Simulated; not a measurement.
# CH₅BN₂O: one molecule under many settings

Aim: run CH₅BN₂O under a spread of inputs, and see what each costs and gives.

Computed with an electronic-structure code, Gaussian basis. Level: the settings change from run to run.

## 1. The molecule

The structure was relaxed beforehand with PBE0-D4 in a triple-zeta def2 set.

SMILES `NBNC=O`, 10 atoms, charge 0, spin multiplicity 1.

Atoms are counted from 1 here; the program's logs count them from 0.

Bond lengths: N1–B2 1.397 Å, N1–H6 1.006 Å, N1–H7 1.004 Å, B2–N3 1.443 Å, B2–H8 1.188 Å, N3–C4 1.373 Å, N3–H9 1.009 Å, C4–O5 1.201 Å, C4–H10 1.108 Å. Angles: B2–N1–H6 125.1°, B2–N1–H7 121.5°, H6–N1–H7 113.5°, N1–B2–N3 120.1°, N1–B2–H8 120.4°, N3–B2–H8 119.5°, B2–N3–C4 126.2°, B2–N3–H9 120.3°, C4–N3–H9 113.5°, N3–C4–O5 125.9°, N3–C4–H10 112.2°, O5–C4–H10 121.9°.

## 2. BHLYP/def2-SVPD

Set apart from the defaults: coordinates scaled by 1.25, a point charge of -1.00 e beside it, D3(BJ) dispersion, relativity set to none, high accuracy.

in.yaml

```yaml
crystal:
  periodic: [false, false, false]
  atoms:
    - {symbol: N, position_ang: [-0.140650, 1.346632, 1.919588]}
    - {symbol: B, position_ang: [-0.630596, 0.248898, 0.653767]}
    - {symbol: N, position_ang: [0.553574, -0.262668, -0.607691]}
    - {symbol: C, position_ang: [0.243060, -1.329133, -1.915846]}
    - {symbol: O, position_ang: [-1.066173, -2.003350, -2.210409]}
    - {symbol: H, position_ang: [1.009606, 1.838052, 2.044456]}
    - {symbol: H, position_ang: [-0.942375, 1.719586, 2.809655]}
    - {symbol: H, position_ang: [-2.021320, -0.271007, 0.604884]}
    - {symbol: H, position_ang: [1.738293, 0.169900, -0.582537]}
    - {symbol: H, position_ang: [1.360332, -1.520786, -2.712113]}
basis:
  gaussian: {orbitals: def2-SVPD, point_charges: [{charge: -1.00, position_ang: [4.369, -0.816, -0.857]}]}
hamiltonian: {xc: {name: BHLYP}, dispersion: d3bj, pseudopotentials: {relativity: none}}
accuracy: high
```

On the command line:

```sh
$ dft run in.yaml --threads 2 --pin off --events-out ev --progress --plain --max-ram 4352MiB
```

The program printed:

```text
Functional definition: BHLYP
  name "BHLYP"
  cite "Becke, J. Chem. Phys. 98, 1372 (1993) doi:10.1063/1.464304"
  cite "Becke, Phys. Rev. A 38, 3098 (1988) doi:10.1103/PhysRevA.38.3098"
  cite "Lee, Yang & Parr, Phys. Rev. B 37, 785 (1988) doi:10.1103/PhysRevB.37.785"
  parameter a = 0.5
  exchange = (1 - a)*b88_x + a*exact_x
  correlation = lyp_c
3110 factors; integrals over basis functions are off by at most 3.0e-9 eV
mean field evaluation 1: about -6794.3613 eV, gradient 6.7e1 eV
mean field evaluation 2: about -6754.3457 eV, gradient 1.5e2 eV
mean field evaluation 4: about -6804.0331 eV, gradient 1.2e1 eV
mean field evaluation 8: about -6804.5082 eV, gradient 1.5e0 eV
mean field evaluation 16: about -6804.5141 eV, gradient 2.0e-3 eV
mean field evaluation 32: about -6804.5141 eV, gradient 1.6e-8 eV
mean field -6804.51406085 eV, -250.0612794711 hartree, gradient 1.6e-8 eV, S^2 0.000000; 0 other end points of the search recorded, 0 dependent functions left out
reference -6804.51409343 eV, -250.0612806681 hartree; 19, 19 occupied and 124, 124 virtual orbitals, 3110 factors
Total energy: -6804.72377672 eV, -250.0689863870 hartree
```

Run time: 18 s. Hardware: 2 threads of Arm Neoverse N1, shared host; peak memory 0.64 GiB.

## 3. PBE0/6-31G

This run has atoms shaken by 0.03 Å, D3(BJ) dispersion, relativity set to none.

in.yaml

```yaml
crystal:
  periodic: [false, false, false]
  atoms:
    - {symbol: N, position_ang: [-0.164924, 1.103942, 1.548479]}
    - {symbol: B, position_ang: [-0.476840, 0.210321, 0.509065]}
    - {symbol: N, position_ang: [0.417973, -0.202022, -0.474318]}
    - {symbol: C, position_ang: [0.173296, -1.048046, -1.518714]}
    - {symbol: O, position_ang: [-0.843030, -1.565186, -1.738933]}
    - {symbol: H, position_ang: [0.821422, 1.515066, 1.640590]}
    - {symbol: H, position_ang: [-0.728552, 1.386893, 2.226283]}
    - {symbol: H, position_ang: [-1.633757, -0.239077, 0.510405]}
    - {symbol: H, position_ang: [1.390592, 0.175143, -0.446772]}
    - {symbol: H, position_ang: [1.066716, -1.174154, -2.215112]}
basis:
  gaussian: {orbitals: 6-31G}
hamiltonian: {xc: {name: PBE0}, dispersion: d3bj, pseudopotentials: {relativity: none}}
```

The command is unchanged.

The program printed:

```text
Functional definition: PBE0
  name "PBE0"
  cite "Adamo & Barone, J. Chem. Phys. 110, 6158 (1999) doi:10.1063/1.478522"
  cite "Perdew, Burke & Ernzerhof, Phys. Rev. Lett. 77, 3865 (1996) doi:10.1103/PhysRevLett.77.3865"
  parent pbe
  parameter a = 0.25
  parameter kappa = 0.804
  parameter beta = 0.06672455060314922
  exchange = (1 - a)*pbe_x(kappa = kappa, mu = beta*pi^2/3) + a*exact_x
  correlation = pbe_c(beta = beta)
753 factors; integrals over basis functions are off by at most 2.3e-4 eV
mean field evaluation 1: about -6804.8736 eV, gradient 6.5e1 eV
mean field evaluation 2: about -6795.9220 eV, gradient 9.4e1 eV
mean field evaluation 4: about -6813.0515 eV, gradient 4.7e0 eV
mean field evaluation 8: about -6813.3349 eV, gradient 2.7e-1 eV
mean field evaluation 16: about -6813.3352 eV, gradient 1.7e-5 eV
mean field -6813.33515647 eV, -250.3854487557 hartree, gradient 1.7e-5 eV, S^2 0.000000; 0 other end points of the search recorded, 0 dependent functions left out
reference -6813.33517379 eV, -250.3854493922 hartree; 19, 19 occupied and 36, 36 virtual orbitals, 753 factors
Total energy: -6813.47831037 eV, -250.3907095646 hartree
```

It took 1.6 s on 2 threads of Arm Neoverse N1, shared host.

## 4. LC-wPBE/def2-TZVPD

Options: charge -1, multiplicity 2, the search for lower states set to off.

in.yaml

```yaml
crystal:
  periodic: [false, false, false]
  atoms:
    - {symbol: N, position_ang: [-0.112520, 1.077306, 1.535670]}
    - {symbol: B, position_ang: [-0.504477, 0.199119, 0.523013]}
    - {symbol: N, position_ang: [0.442859, -0.210135, -0.486152]}
    - {symbol: C, position_ang: [0.194448, -1.063307, -1.532676]}
    - {symbol: O, position_ang: [-0.852938, -1.602680, -1.768327]}
    - {symbol: H, position_ang: [0.807685, 1.470441, 1.635564]}
    - {symbol: H, position_ang: [-0.753900, 1.375669, 2.247724]}
    - {symbol: H, position_ang: [-1.617056, -0.216806, 0.483907]}
    - {symbol: H, position_ang: [1.390635, 0.135920, -0.466030]}
    - {symbol: H, position_ang: [1.088265, -1.216629, -2.169691]}
basis:
  gaussian: {orbitals: def2-TZVPD}
total_charge: -1
magnetization: {spin_polarized: true, initial_magnetization: 1}
hamiltonian: {xc: {name: LC-wPBE}}
scf: {lower_state_search: off}
```

Same command.

The program printed:

```text
Functional definition: LC-wPBE
  name "LC-wPBE"
  cite "Vydrov & Scuseria, J. Chem. Phys. 125, 234109 (2006) doi:10.1063/1.2409292"
  cite "Heyd & Scuseria, J. Chem. Phys. 120, 7274 (2004) doi:10.1063/1.1668634"
  cite "Ernzerhof & Perdew, J. Chem. Phys. 109, 3313 (1998) doi:10.1063/1.476928"
  cite "Perdew, Burke & Ernzerhof, Phys. Rev. Lett. 77, 3865 (1996) doi:10.1103/PhysRevLett.77.3865"
  parent pbe
  parameter omega = 0.4/bohr
  exchange = pbe_x_sr(omega) + exact_x_lr(omega)
  correlation = pbe_c
these checks for a lower state are left out or cut short: stability, starts, cluster_reference, orbital_swaps, neighbouring_geometries, increment
1136 factors; their error is unknown
546 factors; integrals over basis functions are off by at most 2.9e-5 eV
mean field evaluation 1: about -6816.5512 eV, gradient 3.3e1 eV
mean field evaluation 2: about -6817.0399 eV, gradient 3.4e1 eV
mean field evaluation 4: about -6820.7789 eV, gradient 2.4e0 eV
mean field evaluation 8: about -6820.8083 eV, gradient 1.7e-1 eV
mean field evaluation 16: about -6820.7930 eV, gradient 8.7e-3 eV
mean field evaluation 32: about -6821.5640 eV, gradient 9.1e-5 eV
a density is far from that of the atoms, so the factors are made again for it
1646 factors; integrals over basis functions are off by at most 1.2e-3 eV
571 factors; integrals over basis functions are off by at most 2.9e-5 eV
mean field -6821.56399988 eV, -250.6878531736 hartree, gradient 3.4e-6 eV, S^2 0.750186; 0 other end points of the search recorded, 0 dependent functions left out
reference -6821.56399989 eV, -250.6878531739 hartree; 20, 19 occupied and 213, 214 virtual orbitals, 1646 factors
Total energy: -6821.56399989 eV, -250.6878531739 hartree
Checks for a lower state left out: stability, starts, cluster_reference, orbital_swaps, neighbouring_geometries, increment
```

Run time: 32 s. Hardware: 2 threads of Arm Neoverse N1, shared host; peak memory 0.73 GiB.

⟨S²⟩ 0.750.

## 5. rPW86-PBE/aug-pcseg-2

Options: D3(BJ) with three-body dispersion.

Edit in.yaml of step 4 so:

```diff
@@ -14,6 +14,4 @@
 basis:
-  gaussian: {orbitals: def2-TZVPD}
-total_charge: -1
-magnetization: {spin_polarized: true, initial_magnetization: 1}
-hamiltonian: {xc: {name: LC-wPBE}}
-scf: {lower_state_search: off}
+  gaussian: {orbitals: aug-pcseg-2}
+hamiltonian: {xc: {name: rPW86-PBE}, dispersion: d3bjatm}
+output: {forces: true}
```

Launched as before.

The program printed:

```text
Functional definition: rPW86-PBE
  name "rPW86-PBE"
  cite "Murray, Lee & Langreth, J. Chem. Theory Comput. 5, 2754 (2009) doi:10.1021/ct900365q"
  cite "Perdew, Burke & Ernzerhof, Phys. Rev. Lett. 77, 3865 (1996) doi:10.1103/PhysRevLett.77.3865"
  parent pbe
  exchange = rpw86_x
  correlation = pbe_c
1268 factors; their error is unknown
mean field evaluation 1: about -6822.5215 eV, gradient 1.0e2 eV
mean field evaluation 2: about -6730.4790 eV, gradient 2.0e2 eV
mean field evaluation 4: about -6837.6975 eV, gradient 4.5e1 eV
mean field evaluation 8: about -6841.3410 eV, gradient 2.2e-1 eV
mean field evaluation 16: about -6841.2813 eV, gradient 7.6e-3 eV
mean field -6841.28129602 eV, -251.4124504418 hartree, gradient 1.0e-5 eV, S^2 0.000000; 0 other end points of the search recorded, 0 dependent functions left out
the calculation of the forces begins
reference -6841.28146135 eV, -251.4124565176 hartree; 19, 19 occupied and 326, 326 virtual orbitals, 1268 factors
Total energy: -6841.45103404 eV, -251.4186881989 hartree
Atom 0 at    -0.112520     1.077306     1.535670 Å, force    -0.021005     0.052725     0.081925 eV/Å
Atom 1 at    -0.504477     0.199119     0.523013 Å, force    -0.303655    -0.114376    -0.010812 eV/Å
Atom 2 at     0.442859    -0.210135    -0.486152 Å, force     0.063005     0.215820     0.263412 eV/Å
Atom 3 at     0.194448    -1.063307    -1.532676 Å, force     0.882124     0.151877    -0.213919 eV/Å
Atom 4 at    -0.852938    -1.602680    -1.768327 Å, force    -1.165011    -0.617434    -0.286652 eV/Å
Atom 5 at     0.807685     1.470441     1.635564 Å, force     0.229442     0.110440     0.041657 eV/Å
Atom 6 at    -0.753900     1.375669     2.247724 Å, force    -0.130502     0.090985     0.186207 eV/Å
Atom 7 at    -1.617056    -0.216806     0.483907 Å, force     0.020014     0.014491     0.010373 eV/Å
Atom 8 at     1.390635     0.135920    -0.466030 Å, force     0.270993     0.100929     0.008582 eV/Å
Atom 9 at     1.088265    -1.216629    -2.169691 Å, force     0.154595    -0.005456    -0.080773 eV/Å
Dipole moment:     0.661357     0.594661     0.496019 e Å
```

It took 32 s on 2 threads of Arm Neoverse N1, shared host; peak memory 0.54 GiB.

Largest force 1.349 eV/Å, dipole 4.89 D.

## 6. wPBEh/def2-SVP

Set apart from the defaults: high accuracy, the search for lower states set to full.

Edit in.yaml of step 5 so:

```diff
@@ -14,4 +14,6 @@
 basis:
-  gaussian: {orbitals: aug-pcseg-2}
-hamiltonian: {xc: {name: rPW86-PBE}, dispersion: d3bjatm}
+  gaussian: {orbitals: def2-SVP}
+hamiltonian: {xc: {name: wPBEh}}
+accuracy: high
+scf: {lower_state_search: full}
 output: {forces: true}
```

Same command.

The program printed:

```text
Functional definition: wPBEh
  name "wPBEh"
  cite "Heyd, Scuseria & Ernzerhof, J. Chem. Phys. 118, 8207 (2003) doi:10.1063/1.1564060"
  cite "Krukau, Vydrov, Izmaylov & Scuseria, J. Chem. Phys. 125, 224106 (2006) doi:10.1063/1.2404663"
  cite "Heyd & Scuseria, J. Chem. Phys. 120, 7274 (2004) doi:10.1063/1.1668634"
  cite "Ernzerhof & Perdew, J. Chem. Phys. 109, 3313 (1998) doi:10.1063/1.476928"
  cite "Perdew, Burke & Ernzerhof, Phys. Rev. Lett. 77, 3865 (1996) doi:10.1103/PhysRevLett.77.3865"
  parent pbe
  parameter a = 0.25
  parameter omega = 0.11/bohr
  exchange = wpbe_x - a*pbe_x_sr(omega) + a*exact_x_sr(omega)
  correlation = pbe_c
2303 factors; integrals over basis functions are off by at most 2.9e-9 eV
100 factors; integrals over basis functions are off by at most 2.2e-9 eV
mean field evaluation 1: about -6802.9480 eV, gradient 6.6e1 eV
mean field evaluation 2: about -6803.2343 eV, gradient 6.6e1 eV
mean field evaluation 4: about -6811.0416 eV, gradient 2.0e1 eV
mean field evaluation 8: about -6811.8133 eV, gradient 3.4e-1 eV
mean field evaluation 16: about -6811.8294 eV, gradient 2.3e-4 eV
mean field -6811.82944918 eV, -250.3301150335 hartree, gradient 2.6e-8 eV, S^2 0.000000; 0 other end points of the search recorded, 0 dependent functions left out
the calculation of the forces begins
reference -6811.82945246 eV, -250.3301151541 hartree; 19, 19 occupied and 76, 76 virtual orbitals, 2303 factors
Total energy: -6811.82945246 eV, -250.3301151541 hartree
Atom 0 at    -0.112520     1.077306     1.535670 Å, force    -0.059111    -0.098525    -0.106580 eV/Å
Atom 1 at    -0.504477     0.199119     0.523013 Å, force     0.233031     0.094234     0.019171 eV/Å
Atom 2 at     0.442859    -0.210135    -0.486152 Å, force    -0.091880    -0.059313    -0.038944 eV/Å
Atom 3 at     0.194448    -1.063307    -1.532676 Å, force    -0.255073     0.003056     0.126828 eV/Å
Atom 4 at    -0.852938    -1.602680    -1.768327 Å, force    -0.110233    -0.073480    -0.048429 eV/Å
Atom 5 at     0.807685     1.470441     1.635564 Å, force     0.257251     0.107568     0.024523 eV/Å
Atom 6 at    -0.753900     1.375669     2.247724 Å, force    -0.190358     0.087984     0.210565 eV/Å
Atom 7 at    -1.617056    -0.216806     0.483907 Å, force    -0.308201    -0.119465    -0.016479 eV/Å
Atom 8 at     1.390635     0.135920    -0.466030 Å, force     0.231501     0.101566     0.028400 eV/Å
Atom 9 at     1.088265    -1.216629    -2.169691 Å, force     0.293071    -0.043624    -0.199055 eV/Å
Dipole moment:     0.699348     0.609062     0.497543 e Å
```

Run time: 11 s. Hardware: 2 threads of Arm Neoverse N1, shared host.

Largest force 0.357 eV/Å, dipole 5.06 D.

## 7. wPBEh/def2-SVPD

Set apart from the defaults: unrestricted orbitals.

Edit in.yaml of step 6 so:

```diff
@@ -14,6 +14,5 @@
 basis:
-  gaussian: {orbitals: def2-SVP}
+  gaussian: {orbitals: def2-SVPD}
+magnetization: {spin_polarized: true, initial_magnetization: 0}
 hamiltonian: {xc: {name: wPBEh}}
-accuracy: high
-scf: {lower_state_search: full}
 output: {forces: true}
```

Launched as before.

The program printed:

```text
Functional definition: wPBEh
  name "wPBEh"
  cite "Heyd, Scuseria & Ernzerhof, J. Chem. Phys. 118, 8207 (2003) doi:10.1063/1.1564060"
  cite "Krukau, Vydrov, Izmaylov & Scuseria, J. Chem. Phys. 125, 224106 (2006) doi:10.1063/1.2404663"
  cite "Heyd & Scuseria, J. Chem. Phys. 120, 7274 (2004) doi:10.1063/1.1668634"
  cite "Ernzerhof & Perdew, J. Chem. Phys. 109, 3313 (1998) doi:10.1063/1.476928"
  cite "Perdew, Burke & Ernzerhof, Phys. Rev. Lett. 77, 3865 (1996) doi:10.1103/PhysRevLett.77.3865"
  parent pbe
  parameter a = 0.25
  parameter omega = 0.11/bohr
  exchange = wpbe_x - a*pbe_x_sr(omega) + a*exact_x_sr(omega)
  correlation = pbe_c
1183 factors; their error is unknown
160 factors; integrals over basis functions are off by at most 4.3e-7 eV
mean field evaluation 1: about -6803.1344 eV, gradient 4.9e1 eV
mean field evaluation 2: about -6786.7611 eV, gradient 7.9e1 eV
mean field evaluation 4: about -6812.3451 eV, gradient 5.4e0 eV
mean field evaluation 8: about -6812.4519 eV, gradient 5.4e-2 eV
mean field evaluation 16: about -6812.4377 eV, gradient 2.3e-5 eV
mean field -6812.43769025 eV, -250.3524674807 hartree, gradient 2.3e-5 eV, S^2 0.000000; 0 other end points of the search recorded, 0 dependent functions left out
the calculation of the forces begins
reference -6812.43773668 eV, -250.3524691868 hartree; 19, 19 occupied and 124, 124 virtual orbitals, 1183 factors
Total energy: -6812.43773668 eV, -250.3524691868 hartree
Atom 0 at    -0.112520     1.077306     1.535670 Å, force    -0.028205    -0.026637    -0.022933 eV/Å
Atom 1 at    -0.504477     0.199119     0.523013 Å, force     0.094866     0.026684    -0.007546 eV/Å
Atom 2 at     0.442859    -0.210135    -0.486152 Å, force    -0.077534    -0.055275    -0.040230 eV/Å
Atom 3 at     0.194448    -1.063307    -1.532676 Å, force     0.104699     0.122949     0.118453 eV/Å
Atom 4 at    -0.852938    -1.602680    -1.768327 Å, force    -0.292435    -0.154169    -0.071390 eV/Å
Atom 5 at     0.807685     1.470441     1.635564 Å, force     0.182836     0.075641     0.016205 eV/Å
Atom 6 at    -0.753900     1.375669     2.247724 Å, force    -0.110515     0.061599     0.136610 eV/Å
Atom 7 at    -1.617056    -0.216806     0.483907 Å, force    -0.211814    -0.084697    -0.014839 eV/Å
Atom 8 at     1.390635     0.135920    -0.466030 Å, force     0.162404     0.080140     0.032144 eV/Å
Atom 9 at     1.088265    -1.216629    -2.169691 Å, force     0.175698    -0.046236    -0.146475 eV/Å
Dipole moment:     0.703142     0.605917     0.491400 e Å
```

Wall time 11 s (2 threads of Arm Neoverse N1, shared host).

Largest force 0.338 eV/Å, dipole 5.04 D, ⟨S²⟩ 0.000.

## 8. B3LYP/6-31G

Set apart from the defaults: finite nuclei, D3(BJ) with three-body dispersion, relativity set to scalar, high accuracy.

Edit in.yaml of step 7 so:

```diff
@@ -14,5 +14,5 @@
 basis:
-  gaussian: {orbitals: def2-SVPD}
-magnetization: {spin_polarized: true, initial_magnetization: 0}
-hamiltonian: {xc: {name: wPBEh}}
+  gaussian: {orbitals: 6-31G, nuclear_model: gaussian}
+hamiltonian: {xc: {name: B3LYP}, dispersion: d3bjatm, pseudopotentials: {relativity: scalar}}
+accuracy: high
 output: {forces: true}
```

Launched as before.

The program printed:

```text
Functional definition: B3LYP
  name "B3LYP"
  cite "Stephens, Devlin, Chabalowski & Frisch, J. Phys. Chem. 98, 11623 (1994) doi:10.1021/j100096a001"
  cite "Becke, Phys. Rev. A 38, 3098 (1988) doi:10.1103/PhysRevA.38.3098"
  cite "Lee, Yang & Parr, Phys. Rev. B 37, 785 (1988) doi:10.1103/PhysRevB.37.785"
  cite "Vosko, Wilk & Nusair, Can. J. Phys. 58, 1200 (1980) doi:10.1139/p80-159"
  parameter a0 = 0.2
  parameter ax = 0.72
  parameter ac = 0.81
  exchange = (1 - a0 - ax)*slater_x + ax*b88_x + a0*exact_x
  correlation = (1 - ac)*vwn_rpa_c + ac*lyp_c
1444 factors; integrals over basis functions are off by at most 3.5e-9 eV
mean field evaluation 1: about -6815.5108 eV, gradient 7.1e1 eV
mean field evaluation 2: about -6800.5853 eV, gradient 1.1e2 eV
mean field evaluation 4: about -6825.1021 eV, gradient 6.7e0 eV
mean field evaluation 8: about -6825.3777 eV, gradient 7.1e-1 eV
mean field evaluation 16: about -6825.3792 eV, gradient 5.6e-5 eV
mean field -6825.37923848 eV, -250.8280606058 hartree, gradient 5.6e-8 eV, S^2 0.000000; 0 other end points of the search recorded, 0 dependent functions left out
the calculation of the forces begins
reference -6825.37927355 eV, -250.8280618948 hartree; 19, 19 occupied and 36, 36 virtual orbitals, 1444 factors
Total energy: -6825.66588282 eV, -250.8385945909 hartree
Relativity: scalar
Atom 0 at    -0.112520     1.077306     1.535670 Å, force     0.003106     0.125874     0.170343 eV/Å
Atom 1 at    -0.504477     0.199119     0.523013 Å, force    -0.307792    -0.156059    -0.065073 eV/Å
Atom 2 at     0.442859    -0.210135    -0.486152 Å, force     0.180919     0.287825     0.303841 eV/Å
Atom 3 at     0.194448    -1.063307    -1.532676 Å, force     2.345400     0.813571    -0.009711 eV/Å
Atom 4 at    -0.852938    -1.602680    -1.768327 Å, force    -2.560544    -1.360310    -0.633923 eV/Å
Atom 5 at     0.807685     1.470441     1.635564 Å, force     0.248260     0.079539    -0.009485 eV/Å
Atom 6 at    -0.753900     1.375669     2.247724 Å, force    -0.178253     0.041865     0.141744 eV/Å
Atom 7 at    -1.617056    -0.216806     0.483907 Å, force     0.079616     0.031306     0.005035 eV/Å
Atom 8 at     1.390635     0.135920    -0.466030 Å, force     0.219014     0.137008     0.083138 eV/Å
Atom 9 at     1.088265    -1.216629    -2.169691 Å, force    -0.029725    -0.000618     0.014090 eV/Å
Dipole moment:     0.721850     0.627029     0.511231 e Å
```

Run time: 6.5 s. Hardware: 2 threads of Arm Neoverse N1, shared host.

Largest force 2.968 eV/Å, dipole 5.21 D.

(Part 1 of 2 ends here.)
